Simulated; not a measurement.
**Be2H (doublet): wave-function methods side by side at distance Be1–H3 = 1.878 Å, cc-pVDZ**

Aim: climb from Hartree-Fock through coupled cluster and multireference methods for Be2H (doublet) at one geometry and basis, and see what each rung misses.

Method: cc-pVDZ, core rule «outside noble gas», up to 2 orbitals frozen; program: unnamed code, Gaussian basis.

The runs, in order: UHF; CCSD(T) on ROHF; CCSD(T) on UHF; BCCD(T) on ROHF; CISD as a restricted active space (open shells left free, so some higher excitations enter); CCSDT(Q) on ROHF; CCSDT(Q) on UHF; CASSCF and MRCISD+Q, 3 electrons in 3 orbitals; CASSCF and NEVPT2, 3 electrons in 3 orbitals; CASSCF and MRCISD+Q, 5 electrons in 9 orbitals; CASSCF and NEVPT4(SD), 5 electrons in 9 orbitals; CASSCF and NEVPT2, 5 electrons in 9 orbitals; Full CI.

16 further runs of the same task are left out: 3 for a known fault of the program, 10 that didn't finish, 3 set aside as unsound or not needed. Runs told in other sessions of the task aren't counted.

**1. What is computed**

The geometry derives from a PBE0/def2-TZVP stationary point (not a proven minimum). One bond is set to the value named and the two fragments are kept rigid.

3 atoms, charge 0, spin multiplicity 2.

Atoms are counted from 1 here; the program's logs count them from 0.

No contacts short enough for the rule that draws bonds.

As a file:

```csv
atom,x (Å),y (Å),z (Å)
Be1,0.00000,0.00000,0.09010
Be2,0.00000,0.00000,-2.05819
H3,0.00000,0.00000,1.96810
```

In the tables R marks a restricted open-shell determinant and U an unrestricted one; 'valence' is the active space of 5 electrons in 9 orbitals; 'pair' is the active space of 3 electrons in 3 orbitals; energies count from the table's Hartree-Fock row.

**2. UHF**

in.yaml

```yaml
crystal:
  periodic: [false, false, false]
  atoms:
    - {symbol: Be, position_ang: [0.000000, 0.000000, 0.090096]}
    - {symbol: Be, position_ang: [0.000000, 0.000000, -2.058193]}
    - {symbol: H, position_ang: [0.000000, 0.000000, 1.968096]}
basis:
  gaussian: {orbitals: cc-pVDZ}
magnetization: {spin_polarized: true, initial_magnetization: 1}
hamiltonian: {xc: hf}
output: {orbitals: {seedname: orbitals}}
```

The run is started by

```sh
$ dft run in.yaml --threads 1 --pin off --events-out ev --progress --plain --max-ram 2393MiB
```

Standard output:

```text
Functional definition: HF
  name "HF"
  cite "Fock, Z. Phys. 61, 126 (1930) doi:10.1007/BF01340294"
  parent pbe
  exchange = exact_x
  correlation = 0
370 factors; their error is unknown
mean field evaluation 1: about -806.9651 eV, gradient 7.1e0 eV
mean field evaluation 2: about -808.2605 eV, gradient 3.6e0 eV
mean field evaluation 4: about -808.8472 eV, gradient 6.2e-1 eV
mean field evaluation 8: about -808.8680 eV, gradient 1.3e-1 eV
mean field evaluation 16: about -806.9545 eV, gradient 7.1e0 eV
mean field evaluation 32: about -806.8336 eV, gradient 5.2e0 eV
mean field evaluation 64: about -808.8693 eV, gradient 8.1e-2 eV
mean field -808.85066037 eV, -29.7247135101 hartree, gradient 2.3e-5 eV, S^2 0.758153; 0 other end points of the search recorded, 0 dependent functions left out
reference -808.85066037 eV, -29.7247135101 hartree; 5, 4 occupied and 28, 29 virtual orbitals, 370 factors
Total energy: -808.85066037 eV, -29.7247135101 hartree
```

Run time: 0.18 s. Hardware: 1 thread of Arm Neoverse V1, shared host.

From the report: ⟨S²⟩ of the determinant 0.758 (pure doublet: 0.75).

**3. CCSD(T) on ROHF**

Edit in.yaml of step 2 so:

```diff
@@ -8,4 +8,3 @@
   gaussian: {orbitals: cc-pVDZ}
-magnetization: {spin_polarized: true, initial_magnetization: 1}
-hamiltonian: {xc: hf}
-output: {orbitals: {seedname: orbitals}}
+magnetization: {spin_polarized: false, initial_magnetization: 1}
+correlation: {method: ccsd_t, electrons: outside_noble_gas}
```

The command is unchanged.

Standard output (excerpt; [...] marks lines left out):

```text
Functional definition: HF
  name "HF"
  cite "Fock, Z. Phys. 61, 126 (1930) doi:10.1007/BF01340294"
  parent pbe
[...]
302 factors; integrals over basis functions are off by at most 1.4e-3 eV
[...]
mean field -808.82498619 eV, -29.7237700014 hartree, gradient 1.3e-6 eV, S^2 0.750000; 4 other end points of the search recorded, 0 dependent functions left out
[...]
determinant -808.82498619 eV, -29.7237700014 hartree, with singles and doubles -811.07449956 eV, -29.8064380928 hartree
determinant -807.34138226 eV, -29.6692485624 hartree, with singles and doubles -809.89282613 eV, -29.7630123952 hartree
2 core orbitals not correlated: weight in the atoms' cores, before any rotation towards them, 1.000 or more for the frozen orbitals, at most 0.000 for the correlated occupied ones
reference -808.82498619 eV, -29.7237700014 hartree; 3, 2 occupied and 28, 29 virtual orbitals, 302 factors
second order -1.53766913 eV of doubles, -0.01085413 eV of singles
cycle   1  -2.21585901 eV  change   -5.3e-2 eV  update   2.4e-2
[...]
cycle  12  -2.23523454 eV  change   -1.6e-6 eV  update   2.5e-6
perturbative correction -0.04935488 eV, -0.0018137582 hartree
Total energy: -811.10957561 eV, -29.8077271140 hartree
```

It took 0.75 s on 1 thread of Arm Neoverse V1, shared host.

From the report: correlation -2.2846 eV; T1 0.031; largest double amplitude 0.07.

**4. CCSD(T) on UHF**

Edit in.yaml of step 3 so:

```diff
@@ -8,3 +8,3 @@
   gaussian: {orbitals: cc-pVDZ}
-magnetization: {spin_polarized: false, initial_magnetization: 1}
+magnetization: {spin_polarized: true, initial_magnetization: 1}
 correlation: {method: ccsd_t, electrons: outside_noble_gas}
```

The command is unchanged.

Standard output (excerpt; [...] marks lines left out):

```text
Functional definition: HF
  name "HF"
  cite "Fock, Z. Phys. 61, 126 (1930) doi:10.1007/BF01340294"
  parent pbe
[...]
302 factors; integrals over basis functions are off by at most 1.4e-3 eV
[...]
mean field -808.85058254 eV, -29.7247106497 hartree, gradient 1.4e-6 eV, S^2 0.758153; 8 other end points of the search recorded, 0 dependent functions left out
determinant -808.85058254 eV, -29.7247106497 hartree, with singles and doubles -811.08817832 eV, -29.8069407781 hartree
determinant -807.53047570 eV, -29.6761976181 hartree, with singles and doubles -809.87279239 eV, -29.7622761689 hartree
determinant -805.66686006 eV, -29.6077110065 hartree, with singles and doubles -807.39798876 eV, -29.6713288129 hartree
2 core orbitals not correlated: weight in the atoms' cores, before any rotation towards them, 1.000 or more for the frozen orbitals, at most 0.000 for the correlated occupied ones
reference -808.85058254 eV, -29.7247106497 hartree; 3, 2 occupied and 28, 29 virtual orbitals, 302 factors
second order -1.53183308 eV of doubles, -0.00000000 eV of singles
cycle   1  -2.20189203 eV  change   -5.1e-2 eV  update   2.0e-2
[...]
cycle  11  -2.21270947 eV  change   -1.0e-6 eV  update   4.6e-6
perturbative correction -0.04727546 eV, -0.0017373410 hartree
Total energy: -811.11056746 eV, -29.8077635638 hartree
```

Wall time 0.84 s (1 thread of Arm Neoverse V1, shared host).

From the report: ⟨S²⟩ of the determinant 0.758 (pure doublet: 0.75); correlation -2.2600 eV; T1 0.023; largest double amplitude 0.07.

**5. BCCD(T) on ROHF**

Edit in.yaml of step 4 so:

```diff
@@ -8,3 +8,3 @@
   gaussian: {orbitals: cc-pVDZ}
-magnetization: {spin_polarized: true, initial_magnetization: 1}
-correlation: {method: ccsd_t, electrons: outside_noble_gas}
+magnetization: {spin_polarized: false, initial_magnetization: 1}
+correlation: {method: bccd_t, electrons: outside_noble_gas}
```

The command is unchanged.

Standard output (excerpt; [...] marks lines left out):

```text
Functional definition: HF
  name "HF"
  cite "Fock, Z. Phys. 61, 126 (1930) doi:10.1007/BF01340294"
  parent pbe
[...]
302 factors; integrals over basis functions are off by at most 1.4e-3 eV
[...]
mean field -808.82498619 eV, -29.7237700014 hartree, gradient 1.3e-6 eV, S^2 0.750000; 4 other end points of the search recorded, 0 dependent functions left out
[...]
determinant -808.82498619 eV, -29.7237700014 hartree, with singles and doubles -811.07449956 eV, -29.8064380928 hartree
determinant -807.34138226 eV, -29.6692485624 hartree, with singles and doubles -809.89282613 eV, -29.7630123952 hartree
2 core orbitals not correlated: weight in the atoms' cores, before any rotation towards them, 1.000 or more for the frozen orbitals, at most 0.000 for the correlated occupied ones
reference -808.82498619 eV, -29.7237700014 hartree; 3, 2 occupied and 28, 29 virtual orbitals, 302 factors
second order -1.53766913 eV of doubles, -0.01085413 eV of singles
cycle   1  -2.22341135 eV  change   -6.1e-2 eV  update   2.4e-2
[...]
cycle  12  -2.23758619 eV  change   -1.5e-6 eV  update   3.0e-6
perturbative correction -0.04822182 eV, -0.0017721191 hartree
Total energy: -811.11079420 eV, -29.8077718963 hartree
```

Run time: 0.9 s. Hardware: 1 thread of Arm Neoverse V1, shared host.

From the report: correlation -2.2858 eV; largest double amplitude 0.07.

**6. CISD as a restricted active space (open shells left free, so some higher excitations enter)**

Edit in.yaml of step 5 so:

```diff
@@ -9,2 +9,2 @@
 magnetization: {spin_polarized: false, initial_magnetization: 1}
-correlation: {method: bccd_t, electrons: outside_noble_gas}
+correlation: {active_space: {ras: {orbitals: [2, 1, 28], electrons: 5, max_holes: 2, max_particles: 2}, fixed_orbitals: true}}
```

The command is unchanged.

Standard output:

```text
Functional definition: HF
  name "HF"
  cite "Fock, Z. Phys. 61, 126 (1930) doi:10.1007/BF01340294"
  parent pbe
  exchange = exact_x
  correlation = 0
302 factors; integrals over basis functions are off by at most 1.4e-3 eV
mean field evaluation 1: about -806.9806 eV, gradient 8.1e0 eV
mean field evaluation 2: about -807.0084 eV, gradient 8.3e0 eV
mean field evaluation 4: about -808.7005 eV, gradient 1.9e0 eV
mean field evaluation 8: about -808.8227 eV, gradient 2.5e-1 eV
mean field evaluation 16: about -808.0324 eV, gradient 2.8e0 eV
mean field evaluation 32: about -807.4601 eV, gradient 8.2e-1 eV
mean field -808.82498619 eV, -29.7237700014 hartree, gradient 1.3e-6 eV, S^2 0.750000; 4 other end points of the search recorded, 0 dependent functions left out
reference -808.82498619 eV, -29.7237700014 hartree; 5, 4 occupied and 28, 29 virtual orbitals, 302 factors
state -810.97262130 eV, -29.8026941359 hartree
Total energy: -810.97262130 eV, -29.8026941359 hartree
```

It took 0.75 s on 1 thread of Arm Neoverse V1, shared host.

From the report: 2,741 determinants.

**7. CCSDT(Q) on ROHF**

Edit in.yaml of step 6 so:

```diff
@@ -9,2 +9,2 @@
 magnetization: {spin_polarized: false, initial_magnetization: 1}
-correlation: {active_space: {ras: {orbitals: [2, 1, 28], electrons: 5, max_holes: 2, max_particles: 2}, fixed_orbitals: true}}
+correlation: {method: ccsdt_q, electrons: outside_noble_gas}
```

Launched as before.

Standard output (excerpt; [...] marks lines left out):

```text
Functional definition: HF
  name "HF"
  cite "Fock, Z. Phys. 61, 126 (1930) doi:10.1007/BF01340294"
  parent pbe
[...]
568 factors; integrals over basis functions are off by at most 2.0e-7 eV
[...]
mean field -808.82504190 eV, -29.7237720486 hartree, gradient 1.8e-6 eV, S^2 0.750000; 4 other end points of the search recorded, 0 dependent functions left out
[...]
determinant -808.82504190 eV, -29.7237720486 hartree, with singles and doubles -811.07458327 eV, -29.8064411691 hartree
determinant -807.34144311 eV, -29.6692507986 hartree, with singles and doubles -809.89291115 eV, -29.7630155197 hartree
2 core orbitals not correlated: weight in the atoms' cores, before any rotation towards them, 1.000 or more for the frozen orbitals, at most 0.000 for the correlated occupied ones
reference -808.82504190 eV, -29.7237720486 hartree; 3, 2 occupied and 28, 29 virtual orbitals, 568 factors
second order -1.53770690 eV of doubles, -0.01085413 eV of singles
cycle   1  -1.96115706 eV  change   -4.1e-1 eV  update   7.2e-2
[...]
cycle  18  -2.30642750 eV  change   -2.2e-7 eV  update   3.8e-7
perturbative correction -0.00214861 eV, -0.0000789600 hartree
Total energy: -811.13361801 eV, -29.8086106559 hartree
```

Run time: 3.5 s. Hardware: 1 thread of Arm Neoverse V1, shared host.

From the report: correlation -2.3086 eV; T1 0.034; largest double amplitude 0.07.

**8. CCSDT(Q) on UHF**

Edit in.yaml of step 7 so:

```diff
@@ -8,3 +8,3 @@
   gaussian: {orbitals: cc-pVDZ}
-magnetization: {spin_polarized: false, initial_magnetization: 1}
+magnetization: {spin_polarized: true, initial_magnetization: 1}
 correlation: {method: ccsdt_q, electrons: outside_noble_gas}
```

Same command.

Standard output (excerpt; [...] marks lines left out):

```text
Functional definition: HF
  name "HF"
  cite "Fock, Z. Phys. 61, 126 (1930) doi:10.1007/BF01340294"
  parent pbe
[...]
568 factors; integrals over basis functions are off by at most 2.0e-7 eV
[...]
mean field -808.85063827 eV, -29.7247126980 hartree, gradient 2.7e-6 eV, S^2 0.758153; 8 other end points of the search recorded, 0 dependent functions left out
determinant -808.85063827 eV, -29.7247126980 hartree, with singles and doubles -811.08808386 eV, -29.8069373065 hartree
determinant -807.53055194 eV, -29.6762004198 hartree, with singles and doubles -809.87287859 eV, -29.7622793365 hartree
determinant -805.66694993 eV, -29.6077143092 hartree, with singles and doubles -807.39820368 eV, -29.6713367111 hartree
2 core orbitals not correlated: weight in the atoms' cores, before any rotation towards them, 1.000 or more for the frozen orbitals, at most 0.000 for the correlated occupied ones
reference -808.85063827 eV, -29.7247126980 hartree; 3, 2 occupied and 28, 29 virtual orbitals, 568 factors
second order -1.53187143 eV of doubles, -0.00000000 eV of singles
cycle   1  -1.94336346 eV  change   -4.1e-1 eV  update   7.2e-2
[...]
cycle  18  -2.28109111 eV  change   -2.9e-7 eV  update   4.1e-7
perturbative correction -0.00202187 eV, -0.0000743023 hartree
Total energy: -811.13375126 eV, -29.8086155525 hartree
```

Run time: 3.5 s. Hardware: 1 thread of Arm Neoverse V1, shared host.

From the report: ⟨S²⟩ of the determinant 0.758 (pure doublet: 0.75); correlation -2.2831 eV; T1 0.025; largest double amplitude 0.07.

[end of part 1 of 2]
